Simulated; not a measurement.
# La2ZrO3: from a guess to a relaxed structure, part 3 of 3

Aim: relax a trial structure of La2ZrO3 and see where it ends.

DFT PBE, scalar-relativistic, plane waves, PAW.

## 5. Final relaxation

The end of the coarse run is made exact in the group found at a tolerance of 0.06 Å and reduced to its primitive cell.

input.yaml reads:

```yaml
crystal:
  lattice:
    - [3.3251020261, 0.0, 0.0]
    - [0.0, 3.3251020261, 0.0]
    - [0.0, 0.0, 9.7558062441]
  atoms:
    - { symbol: La, position: [0.5, 0.0, 0.6613384535] }
    - { symbol: La, position: [0.0, 0.5, 0.3386615465] }
    - { symbol: Zr, position: [0.5, 0.5, 0.0] }
    - { symbol: O, position: [0.5, 0.0, 0.4026928948] }
    - { symbol: O, position: [0.0, 0.5, 0.5973071052] }
    - { symbol: O, position: [0.0, 0.0, 0.0] }
basis:
  ecutwfc: 420
kpoints:
  mp_grid: { grid: [12, 12, 4] }
hamiltonian:
  xc: pbe
scf:
  occupations: { method: gaussian, width: 0.1 }
output:
  forces: true
  stress: true
  eigenvalues: true
  write_density: true
  write_potential: true
  elf: true
  volumetric_format: npy
relax:
  adjacent_minimum: "off"
  f_tol: 0.01
  max_steps: 80
  cell: { stress_tol: 0.05 }
```

The run is started by

```sh
$ dft run input.yaml --threads 1 --pin off --max-ram 2560MiB --backend cpu --events-out ev --progress --plain --runs-dir out
```

Log:

```text
Warning: RAYON_NUM_THREADS=1 ignored (pool sized by the plan → 1); use --threads N
Engine: dft, aarch64-unknown-linux-gnu
Pseudopotentials: kind: paw
Pseudopotential: La, paw, valence charge 11, recommended cutoff 420 eV (normal), La.paw
Pseudopotential: Zr, paw, valence charge 12, recommended cutoff 420 eV (normal), Zr.paw
Pseudopotential: O, paw, valence charge 6, recommended cutoff 420 eV (normal), O.paw
Functional definition: PBE
  parameter kappa = 0.804
  parameter beta = 0.06672455060314922
  exchange = pbe_x(kappa = kappa, mu = beta*pi^2/3)
  correlation = pbe_c(beta = beta)
Crystal: 6 atoms, lattice volume = 107.863 Å³
Basis set: ecut = 420 eV, 2137 PW (Γ), exchange–correlation on 48×48×144 points (8 copies of the dense FFT grid, shifted against one another)
Bands: 32, of which v1, the nominal top of the filled ones, is band 26 counted from 1 (25 counted from 0)
Symmetry: 8 space group operations
Space group: P-4m2 (ITA 115), of the structure as read, at distance tolerance 4.8e-5 Å
k-points: 84 of 576 (time reversal used)
Non-local potential: La, projectors of the file, l = 0: 3, l = 1: 2, l = 2: 2, l = 3: 3
Non-local potential: Zr, projectors of the file, l = 0: 3, l = 1: 2, l = 2: 2, l = 3: 2
Non-local potential: O, projectors of the file, l = 0: 2, l = 1: 2, l = 2: 1
PAW form: soft (Blöchl's): semilocal exchange-correlation on the pseudo side does not see the compensation charge
PAW one-centre angular grid: La, 590 points (default); XC on 64 Gauss nodes
PAW one-centre angular grid: Zr, 590 points (default); XC on 64 Gauss nodes
PAW one-centre angular grid: O, 110 points (default); XC on 64 Gauss nodes
Initial density: superposition of atomic densities (neutral atoms: chi_scale 0, normalization atom), corrected by the library's trained network
Initial wavefunctions: pseudopotential atomic-orbital guess
Functional: x = pbe(κ = 0.804, μ = 0.2195149727645171), c = pbe(β = 0.06672455060314922)
SCF iter   1: F=—  HF=-18393.255191 eV  |F-HF|=—  |Δ(HF+E_count)|=         —  Δρ=9.89e-3  dr2=1.32e-1  ethr=1.77e-3  ⟨swp⟩=6.3  Hψ=11590  notcnv=0
preconditioner: auto → Kerker (q_TF=auto, 2.416 Å⁻¹)  [metal: Δε(μ)=0.027 eV  Ē_g=11.456 eV  σ=0.100 eV  W_gap=0.15  n_scr=26 (ndim 8)  ℏωp=22.6 eV  f_vac=0.000  D(μ)=2.60/eV (n_scr^D=18)]
SCF iter   2: F=—  HF=-18393.240540 eV  |F-HF|=—  |Δ(HF+E_count)|=   1.47e-2  Δρ=5.82e-3  dr2=6.02e-2  ethr=2.55e-4  ⟨swp⟩=2.0  Hψ=4005  notcnv=0  defer=4
SCF iter   3: F=—  HF=-18393.235564 eV  |F-HF|=—  |Δ(HF+E_count)|=   4.98e-3  Δρ=4.35e-3  dr2=2.84e-2  ethr=1.16e-4  ⟨swp⟩=2.1  Hψ=4435  notcnv=0  defer=4
SCF iter   4: F=—  HF=-18393.231170 eV  |F-HF|=—  |Δ(HF+E_count)|=   4.39e-3  Δρ=1.18e-3  dr2=3.03e-3  ethr=5.47e-5  ⟨swp⟩=2.0  Hψ=4288  notcnv=0  defer=4
SCF iter   5: F=—  HF=-18393.230984 eV  |F-HF|=—  |Δ(HF+E_count)|=   1.86e-4  Δρ=6.71e-4  dr2=1.04e-3  ethr=5.83e-6  ⟨swp⟩=2.0  Hψ=4452  notcnv=0  defer=12
SCF iter   6: F=—  HF=-18393.230876 eV  |F-HF|=—  |Δ(HF+E_count)|=   1.08e-4  Δρ=2.86e-4  dr2=1.72e-4  ethr=2.00e-6  ⟨swp⟩=2.0  Hψ=3492  notcnv=0  defer=12
SCF iter   7: F=—  HF=-18393.230869 eV  |F-HF|=—  |Δ(HF+E_count)|=   7.32e-6  Δρ=1.44e-4  dr2=3.36e-5  ethr=3.32e-7  ⟨swp⟩=2.0  Hψ=3904  notcnv=0  defer=22
SCF iter   8: F=—  HF=-18393.230819 eV  |F-HF|=—  |Δ(HF+E_count)|=   5.04e-5  Δρ=3.12e-5  dr2=1.99e-6  ethr=6.47e-8  ⟨swp⟩=2.0  Hψ=3846  notcnv=0  defer=69
SCF iter   9: F=—  HF=-18393.230819 eV  |F-HF|=—  |Δ(HF+E_count)|=   2.48e-7  Δρ=1.13e-5  dr2=2.31e-7  ethr=3.84e-9  ⟨swp⟩=2.3  Hψ=4700  notcnv=0  defer=70
SCF iter  10: F=-18393.230819 eV  HF=-18393.230819 eV  |F-HF|=7.89e-9  |Δ(HF+E_count)|=   1.13e-8  Δρ=2.22e-6  dr2=1.65e-8  ethr=1.92e-10  ⟨swp⟩=15.9  Hψ=20954  notcnv=0
SCF 1 converged in 10 iterations: F = -18393.230819 eV  dr2 = 1.65e-8
relax step   1: F+E_penalty+E_count = -18393.23081880 eV  Δ(F+E_penalty+E_count) = +0.000e0 eV  max|allowed force component| = 7.474e-2 eV/Å  Δτ_max = 0.0000 Å  P = +0.118 GPa  Ω = 107.863 Å³  (10 SCF iters, dr2 threshold 1.00e-7 eV, accepted)
Crystal: 6 atoms, lattice volume = 106.891 Å³
Basis set: ecut = 420 eV, 2105 PW (Γ), exchange–correlation on 48×48×144 points (8 copies of the dense FFT grid, shifted against one another)
Initial density: handed on by an earlier stage of this run
Initial wavefunctions: those handed on with the density
iter 1 solved again at ethr=2.65e-4 eV; its pass at ethr=3.10e-3 eV (dr2=1.38e-1 eV) is discarded
SCF iter   1: F=—  HF=-18393.243461 eV  |F-HF|=—  |Δ(HF+E_count)|=         —  Δρ=4.51e-3  dr2=1.38e-1  ethr=2.65e-4  ⟨swp⟩=1.1  Hψ=16159  notcnv=0
preconditioner: auto → Kerker (q_TF=auto, 2.420 Å⁻¹)  [metal: Δε(μ)=0.011 eV  Ē_g=11.361 eV  σ=0.100 eV  W_gap=0.06  n_scr=26 (ndim 8)  ℏωp=22.7 eV  f_vac=0.000  D(μ)=2.56/eV (n_scr^D=18)]
SCF iter   2: F=—  HF=-18393.233553 eV  |F-HF|=—  |Δ(HF+E_count)|=   9.91e-3  Δρ=2.16e-3  dr2=4.22e-2  ethr=2.65e-4  ⟨swp⟩=2.4  Hψ=3189  notcnv=0  defer=1
SCF iter   3: F=—  HF=-18393.229319 eV  |F-HF|=—  |Δ(HF+E_count)|=   4.23e-3  Δρ=1.63e-3  dr2=1.04e-2  ethr=8.12e-5  ⟨swp⟩=1.7  Hψ=2829  notcnv=0  defer=2
SCF iter   4: F=—  HF=-18393.227830 eV  |F-HF|=—  |Δ(HF+E_count)|=   1.49e-3  Δρ=7.33e-4  dr2=2.23e-3  ethr=2.01e-5  ⟨swp⟩=2.0  Hψ=3526  notcnv=0  defer=2
SCF iter   5: F=—  HF=-18393.227420 eV  |F-HF|=—  |Δ(HF+E_count)|=   4.10e-4  Δρ=3.74e-4  dr2=2.32e-4  ethr=4.28e-6  ⟨swp⟩=2.2  Hψ=4884  notcnv=0  defer=4
SCF iter   6: F=—  HF=-18393.227367 eV  |F-HF|=—  |Δ(HF+E_count)|=   5.32e-5  Δρ=3.26e-4  dr2=1.11e-4  ethr=4.46e-7  ⟨swp⟩=2.0  Hψ=4509  notcnv=0  defer=6
SCF iter   7: F=—  HF=-18393.227348 eV  |F-HF|=—  |Δ(HF+E_count)|=   1.82e-5  Δρ=6.79e-5  dr2=4.81e-6  ethr=2.13e-7  ⟨swp⟩=2.0  Hψ=3962  notcnv=0  defer=6
SCF iter   8: F=—  HF=-18393.227352 eV  |F-HF|=—  |Δ(HF+E_count)|=   3.14e-6  Δρ=2.06e-5  dr2=6.83e-7  ethr=9.25e-9  ⟨swp⟩=2.0  Hψ=4540  notcnv=0  defer=6
SCF iter   9: F=-18393.227352 eV  HF=-18393.227352 eV  |F-HF|=1.18e-8  |Δ(HF+E_count)|=   1.52e-7  Δρ=5.69e-6  dr2=4.55e-8  ethr=6.71e-10  ⟨swp⟩=14.6  Hψ=23683  notcnv=0
SCF 2 converged in 9 iterations: F = -18393.227352 eV  dr2 = 4.55e-8
relax step   2: F+E_penalty+E_count = -18393.22735181 eV  Δ(F+E_penalty+E_count) = +3.467e-3 eV  max|allowed force component| = 2.300e-1 eV/Å  Δτ_max = 0.0326 Å  P = -0.101 GPa  Ω = 106.891 Å³  energy of the carried Pulay correction = +2.008e-3 eV  (9 SCF iters, dr2 threshold 3.49e-7 eV, rejected (line search))
Crystal: 6 atoms, lattice volume = 107.663 Å³
iter 1 solved again at ethr=1.62e-4 eV; its pass at ethr=3.10e-3 eV (dr2=8.43e-2 eV) is discarded
SCF iter   1: F=—  HF=-18393.241537 eV  |F-HF|=—  |Δ(HF+E_count)|=         —  Δρ=3.46e-3  dr2=8.50e-2  ethr=1.62e-4  ⟨swp⟩=1.2  Hψ=16286  notcnv=0
preconditioner: auto → Kerker (q_TF=auto, 2.417 Å⁻¹)  [metal: Δε(μ)=0.007 eV  Ē_g=11.465 eV  σ=0.100 eV  W_gap=0.04  n_scr=26 (ndim 8)  ℏωp=22.6 eV  f_vac=0.000  D(μ)=3.05/eV (n_scr^D=18)]
SCF iter   2: F=—  HF=-18393.235550 eV  |F-HF|=—  |Δ(HF+E_count)|=   5.99e-3  Δρ=1.66e-3  dr2=2.55e-2  ethr=1.62e-4  ⟨swp⟩=2.4  Hψ=3045  notcnv=0
SCF iter   3: F=—  HF=-18393.233043 eV  |F-HF|=—  |Δ(HF+E_count)|=   2.51e-3  Δρ=1.29e-3  dr2=6.44e-3  ethr=4.91e-5  ⟨swp⟩=1.4  Hψ=2759  notcnv=0  defer=2
SCF iter   4: F=—  HF=-18393.232140 eV  |F-HF|=—  |Δ(HF+E_count)|=   9.03e-4  Δρ=5.66e-4  dr2=1.42e-3  ethr=1.24e-5  ⟨swp⟩=2.0  Hψ=3517  notcnv=0  defer=2
SCF iter   5: F=—  HF=-18393.231885 eV  |F-HF|=—  |Δ(HF+E_count)|=   2.55e-4  Δρ=3.00e-4  dr2=1.41e-4  ethr=2.73e-6  ⟨swp⟩=2.1  Hψ=4112  notcnv=0  defer=2
SCF iter   6: F=—  HF=-18393.231899 eV  |F-HF|=—  |Δ(HF+E_count)|=   1.34e-5  Δρ=2.50e-4  dr2=6.60e-5  ethr=2.70e-7  ⟨swp⟩=2.0  Hψ=4331  notcnv=0  defer=2
SCF iter   7: F=—  HF=-18393.231836 eV  |F-HF|=—  |Δ(HF+E_count)|=   6.26e-5  Δρ=5.21e-5  dr2=2.93e-6  ethr=1.27e-7  ⟨swp⟩=2.0  Hψ=3695  notcnv=0  defer=2
SCF iter   8: F=—  HF=-18393.231837 eV  |F-HF|=—  |Δ(HF+E_count)|=   1.40e-6  Δρ=1.56e-5  dr2=2.83e-7  ethr=5.64e-9  ⟨swp⟩=2.0  Hψ=4644  notcnv=0  defer=2
SCF iter   9: F=—  HF=-18393.231837 eV  |F-HF|=—  |Δ(HF+E_count)|=   9.64e-8  Δρ=4.45e-6  dr2=2.87e-8  ethr=5.44e-10  ⟨swp⟩=2.0  Hψ=4107  notcnv=0  defer=2
SCF iter  10: F=—  HF=-18393.231837 eV  |F-HF|=—  |Δ(HF+E_count)|=   9.67e-9  Δρ=1.12e-6  dr2=1.95e-9  ethr=5.53e-11  ⟨swp⟩=2.2  Hψ=4473  notcnv=0  defer=2
SCF iter  11: F=—  HF=-18393.231837 eV  |F-HF|=—  |Δ(HF+E_count)|=  6.62e-10  Δρ=3.47e-7  dr2=1.57e-10  ethr=3.74e-12  ⟨swp⟩=2.1  Hψ=4103  notcnv=0  defer=2
SCF iter  12: F=-18393.231837 eV  HF=-18393.231837 eV  |F-HF|=1.46e-11  |Δ(HF+E_count)|=  9.82e-11  Δρ=1.86e-7  dr2=3.23e-11  ethr=1.00e-12  ⟨swp⟩=10.3  Hψ=16784  notcnv=0
the search or the solves at the SCF's close seem to have found levels that the self-consistency loop had missed (the run counts 1). By its estimate they hold under 1e-12 electrons; where the run keeps them, the occupations were computed again with them
SCF 3 converged in 12 iterations: F = -18393.231837 eV  dr2 = 3.23e-11
relax step   3: F+E_penalty+E_count = -18393.23183747 eV  Δ(F+E_penalty+E_count) = -1.019e-3 eV  max|allowed force component| = 1.716e-3 eV/Å  Δτ_max = 0.0077 Å  P = +0.027 GPa  Ω = 107.663 Å³  energy of the carried Pulay correction = +4.121e-4 eV  (12 SCF iters, accepted)
Initial wavefunctions: pseudopotential atomic-orbital guess (no wavefunctions were taken with the density)
iter 1 solved again at ethr=3.69e-7 eV; its pass at ethr=3.10e-3 eV (dr2=1.92e-4 eV) is discarded
SCF iter   1: F=—  HF=-18393.231484 eV  |F-HF|=—  |Δ(HF+E_count)|=         —  Δρ=1.43e-5  dr2=3.32e-8  ethr=3.69e-7  ⟨swp⟩=3.9  Hψ=19889  notcnv=0
eigensolver tolerance schedule: the retry pair's looser diagonalisation over-reported the residual by 5790.05 of it (diagonalisation noise at 2.23 of the residual, at the tolerance the schedule requests for it); recorded, not acted on — ethr = c·dr2/N_el stays at c = 1.0e-1
preconditioner: auto → Kerker (q_TF=auto, 2.417 Å⁻¹)  [metal: Δε(μ)=0.024 eV  Ē_g=11.428 eV  σ=0.100 eV  W_gap=0.13  n_scr=26 (ndim 8)  ℏωp=22.6 eV  f_vac=0.000  D(μ)=2.77/eV (n_scr^D=18)]
SCF iter   2: F=—  HF=-18393.231433 eV  |F-HF|=—  |Δ(HF+E_count)|=   5.13e-5  Δρ=6.95e-6  dr2=1.03e-8  ethr=6.38e-11  ⟨swp⟩=3.1  Hψ=6964  notcnv=0
SCF iter   3: F=—  HF=-18393.231433 eV  |F-HF|=—  |Δ(HF+E_count)|=   1.75e-8  Δρ=3.14e-6  dr2=1.35e-9  ethr=1.97e-11  ⟨swp⟩=2.0  Hψ=3436  notcnv=0
SCF iter   4: F=-18393.231433 eV  HF=-18393.231433 eV  |F-HF|=3.64e-12  |Δ(HF+E_count)|=   4.93e-9  Δρ=2.22e-7  dr2=2.86e-11  ethr=1.00e-12  ⟨swp⟩=7.9  Hψ=17524  notcnv=0
SCF 4 converged in 4 iterations: F = -18393.231433 eV  dr2 = 2.86e-11
relax step   4: F+E_penalty+E_count = -18393.23143289 eV  Δ(F+E_penalty+E_count) = +4.046e-4 eV  max|allowed force component| = 1.728e-3 eV/Å  Δτ_max = 0.0000 Å  P = +0.020 GPa  Ω = 107.663 Å³  stress off target by 3.56e-2 GPa  SCF on the basis re-selected at this cell (its energy is not comparable with the rows above)  (4 SCF iters)
basis re-selected at this cell: Δ(F+E_penalty+E_count) = +4.046e-4 eV, ΔP = -0.007 GPa vs the last step (what re-selecting the basis moved, of the pressure what is left beyond the Pulay correction that the steps carried, after the strain that the cell walked since its last selection, with what the two solves' SCF thresholds leave and, on support functions, any second-order correction that the steps lacked; it is no measure of the basis error at this ecutwfc). This SCF's stress stands 3.56e-2 GPa from its target on what of the cell is left free (relax.cell.stress_tol is 5.00e-2 GPa) and its largest allowed force component is 1.73e-3 eV/Å (relax.f_tol is 1.00e-2 eV/Å): within both
SCF converged after 4 iterations
Free energy (F): -18393.231433 eV
Harris-Foulkes:  -18393.231433 eV  (|F-HF|=3.64e-12)
Internal energy: -18393.217573 eV  (E = F + TS)
E sigma→0 (E₀):  -18393.224503 eV
Entropy (-TS):   -0.013860 eV (-2.310 meV/atom)
Fermi energy:    13.111334 eV
--- Per-component energies (eV) ---
  E_band       = -131.357805
  E_kinetic    = 1245.906292
  E_local      = -2463.937550  (includes V_loc(G=0)·N_el)
  E_nonlocal   = 417.359745
  E_hartree    = 878.033698
  E_xc         = -664.035486
  E_vxc        = -771.735052  (∫ρ·V_xc dr)
  E_paw        = -14261.697429  (= ΣΔE_a)
  E_vpaw       = -315.025775  (= ΣTr[D̂ρ^β])
  E_aug_tail   = 0.007231  (compensation charges beyond the density's cutoff)
  E_ewald      = -3544.854073
  E_smearing   = -0.013860  (= −TS)
  E_closure    = -0.000000  (closes the sum)
  Σ components = -18393.231433   (vs F -18393.231433, Δ=0.00e0)
--- Forces (eV/Å), atoms counted from 1 ---
  atom   1  La     0.00000000    -0.00000000     0.00069525
  atom   2  La     0.00000000    -0.00000000    -0.00069525
  atom   3  Zr    -0.00000000     0.00000000     0.00000000
  atom   4  O      0.00000000     0.00000000    -0.00172794
  atom   5  O      0.00000000     0.00000000     0.00172794
  atom   6  O     -0.00000000     0.00000000     0.00000000
  max |Σ_I F_I| component: 5.77e-17 eV/Å
--- Stress (GPa, compression-positive) ---
        0.035564       0.000000       0.000000
        0.000000       0.035564      -0.000000
        0.000000      -0.000000      -0.010142
  P = ⅓ Tr σ = 0.0203 GPa (0.203 kbar)
--- Band table (eV; the first three rows and the last of 84) ---
  k-point 0: bands = ["-36.6863", "-20.1694", "-20.0419", "-14.6214", "-14.5894", "-14.5894", "-7.1121", "-6.6455", "-6.1201", "-3.5642", "-3.1128", "-3.1128", "-3.0195", "-2.9314", "-2.9314", "7.2428", "7.7681", "8.4729", "8.4729", "8.5665", "8.5665", "8.6644", "9.0923", "9.0923", "10.9144", "11.3348", "11.5757", "12.0719", "14.3664", "14.3842", "14.5620", "14.5620"]
  k-point 1: bands = ["-36.6863", "-20.1696", "-20.0416", "-14.6215", "-14.5894", "-14.5894", "-7.1075", "-6.6509", "-6.1199", "-3.5636", "-3.1129", "-3.1129", "-3.0196", "-2.9313", "-2.9313", "7.2238", "7.8395", "8.4793", "8.4793", "8.5499", "8.5590", "8.5590", "9.0933", "9.0933", "11.0898", "11.3473", "11.5660", "12.0999", "13.9656", "14.4320", "14.5624", "14.5624"]
  k-point 2: bands = ["-36.6863", "-20.1698", "-20.0414", "-14.6216", "-14.5894", "-14.5894", "-7.1027", "-6.6563", "-6.1197", "-3.5630", "-3.1131", "-3.1131", "-3.0196", "-2.9312", "-2.9312", "7.2072", "7.9310", "8.4185", "8.4871", "8.4871", "8.5503", "8.5503", "9.0940", "9.0940", "11.3202", "11.3531", "11.4971", "12.1712", "13.6115", "14.4930", "14.5628", "14.5628"]
  k-point 83: bands = ["-36.6214", "-19.5373", "-19.5373", "-14.9302", "-14.9302", "-14.5418", "-6.6136", "-6.6136", "-6.5451", "-4.9227", "-4.8397", "-4.6640", "-4.5856", "-3.1940", "-3.1940", "7.7245", "7.7245", "7.8065", "7.9289", "8.0335", "8.0335", "8.6231", "9.3217", "9.3432", "12.2799", "12.2799", "12.8830", "14.5609", "14.5757", "14.7413", "14.8532", "14.8849"]
--- Relaxed structure (3 steps of the walk, 2 accepted, 1 SCFs on fresh bases) ---
  F+E_penalty+E_count = -18393.23143289 eV   max|allowed force component| = 1.728e-3 eV/Å   (the final SCF, on the basis selected at the relaxed cell)
  cell:  # Å, volume = 107.6630 Å³
    - [3.3252215826352445, 0.0, 5.381224118454796e-34]
    - [0.0, 3.3252215826352445, 0.0]
    - [1.5788441811302175e-33, 0.0, 9.73700222491153]
  atoms:
    - { symbol: La, position: [0.49999999999999994, 0.0, 0.6621278702007425] }
    - { symbol: La, position: [-6.178232300506466e-34, 0.49999999999999994, 0.33787212979925735] }
    - { symbol: Zr, position: [0.49999999999999994, 0.49999999999999994, 1.4817872151997624e-20] }
    - { symbol: O, position: [0.49999999999999994, 0.0, 0.402687467725907] }
    - { symbol: O, position: [-6.178232300506466e-34, 0.49999999999999994, 0.5973125322740929] }
    - { symbol: O, position: [2.1623813051772632e-33, 0.0, 1.4817872151997624e-20] }
```

Wall time 3 min (1 thread of Arm Neoverse V1, shared host); peak memory 0.53 GiB.

The steps of the relaxation:

```csv
step,E - E(step 1) (eV/cell),largest force component (eV/Å),pressure (GPa),volume (Å³)
1,0.0000,0.0747,0.12,107.86
2,0.0035,0.2300,-0.10,106.89
3,-0.0010,0.0017,0.03,107.66
4,-0.0006,0.0017,0.02,107.66
```

Step 1 is the start. Step 4 repeats the geometry before it on a plane-wave basis chosen anew for that cell, so its energy need not be comparable with the rows above. Step 2 was tried and not accepted.

|  | before | after | change |
| --- | --- | --- | --- |
| a (Å) | 3.325 | 3.325 | 0.0 % |
| b (Å) | 3.325 | 3.325 | 0.0 % |
| c (Å) | 9.756 | 9.737 | -0.2 % |
| volume (Å³/atom) | 17.98 | 17.94 | -0.2 % |
| shortest distance (Å) | 2.351 | 2.351 | 0.0 % |
| space group (0.01 Å) | P-4m2 | P-4m2 | same |

Forces and stress were held to the start's 8 operations: a distortion of lower symmetry was not tested.

Density in a lattice plane of the grid's cell (edges 3.33 and 9.74 Å, at 0.500 of the third edge), which holds La and Zr and O.

Values in e/Å³, 12 rows by 6 columns:
```
0.09 0.13 0.65 1.49 0.65 0.13
0.05 0.07 0.12 0.15 0.12 0.07
0.07 0.07 0.08 0.10 0.08 0.07
1.42 0.58 0.18 0.15 0.18 0.58
6.86 2.15 0.25 0.10 0.25 2.15
0.49 0.26 0.08 0.05 0.08 0.26
1.41 0.90 0.22 0.10 0.22 0.90
1.39 1.69 0.57 0.15 0.57 1.69
1.15 0.76 0.21 0.10 0.21 0.76
0.09 0.10 0.13 0.15 0.13 0.10
0.10 0.14 0.65 1.49 0.65 0.14
0.13 0.36 3.39 3.12 3.39 0.36
```
Columns run along the first of these edges and rows up along the second, over one cell in 6 and 12 even steps from the bottom left corner. Atoms in the plane (fractional): La at (1.00, 0.34), Zr at (0.50, 0.00), O at (1.00, 0.60).

ELF in the same plane.

Ten even steps from ' ' (0.03) to '@' (0.84):
```
..  ++@@%%@@++  
::....==**==....
::--==******==--
..::==******==::
..    ......    
##++..      ..++
@@@@++..  ..++@@
--@@%%::  ::%%@@
@@@@##..  ..##@@
++==..      ..==
**==..      ..==
%%@@%%..  ..%%@@
  ++@@==  ==@@++
::%%@@--  --@@%%
@@@@**::..::**@@
--::::==**==::::
....--++**++--..
::....==**==....
....++@@%%@@++..
....%%%%  %%%%..
```
Columns run along the first of these edges and rows up along the second, over one cell in 8 and 20 even steps from the bottom left corner. Atoms in the plane (fractional): La at (1.00, 0.34), Zr at (0.50, 0.00), O at (1.00, 0.60).

Both are smooth fields of the valence electrons: close to the nuclei they are not physical.

Maxima of ELF outside the ion cores: 0.83 in the shell around O, 0.6 Å from O; 0.68 between the atoms, 1.8 Å from Zr.

## 6. Results

The summary covers parts 1 to 3. Changes of volume or cell count from the first structure of part 1.

```
                                                              quantity                                                                      value
                                symmetry at the end (tolerance 0.05 Å)                                                space group P-4m2 (No. 115)
                                                     conventional cell  a = 3.325 Å, b = 3.325 Å, c = 9.737 Å, α = 90.00°, β = 90.00°, γ = 90.00°
                                                                volume                                                              17.94 Å³/atom
energy over the elements (uncorrected; H, N, O, F and Cl as molecules)                                                              -2.38 eV/atom
                                                       gap on the mesh                                                               none (metal)
```

The space group P-4m2 (No. 115) is kept, and the volume per atom grows by 9.2 % from the first guess. It lies below the elements, which doesn't yet make it stable: competing phases were not computed in this session. No finished test with a distortion of lower symmetry is shown, so the end may be a saddle point. Spin-orbit coupling is left out for La. Other magnetic orders were not searched.
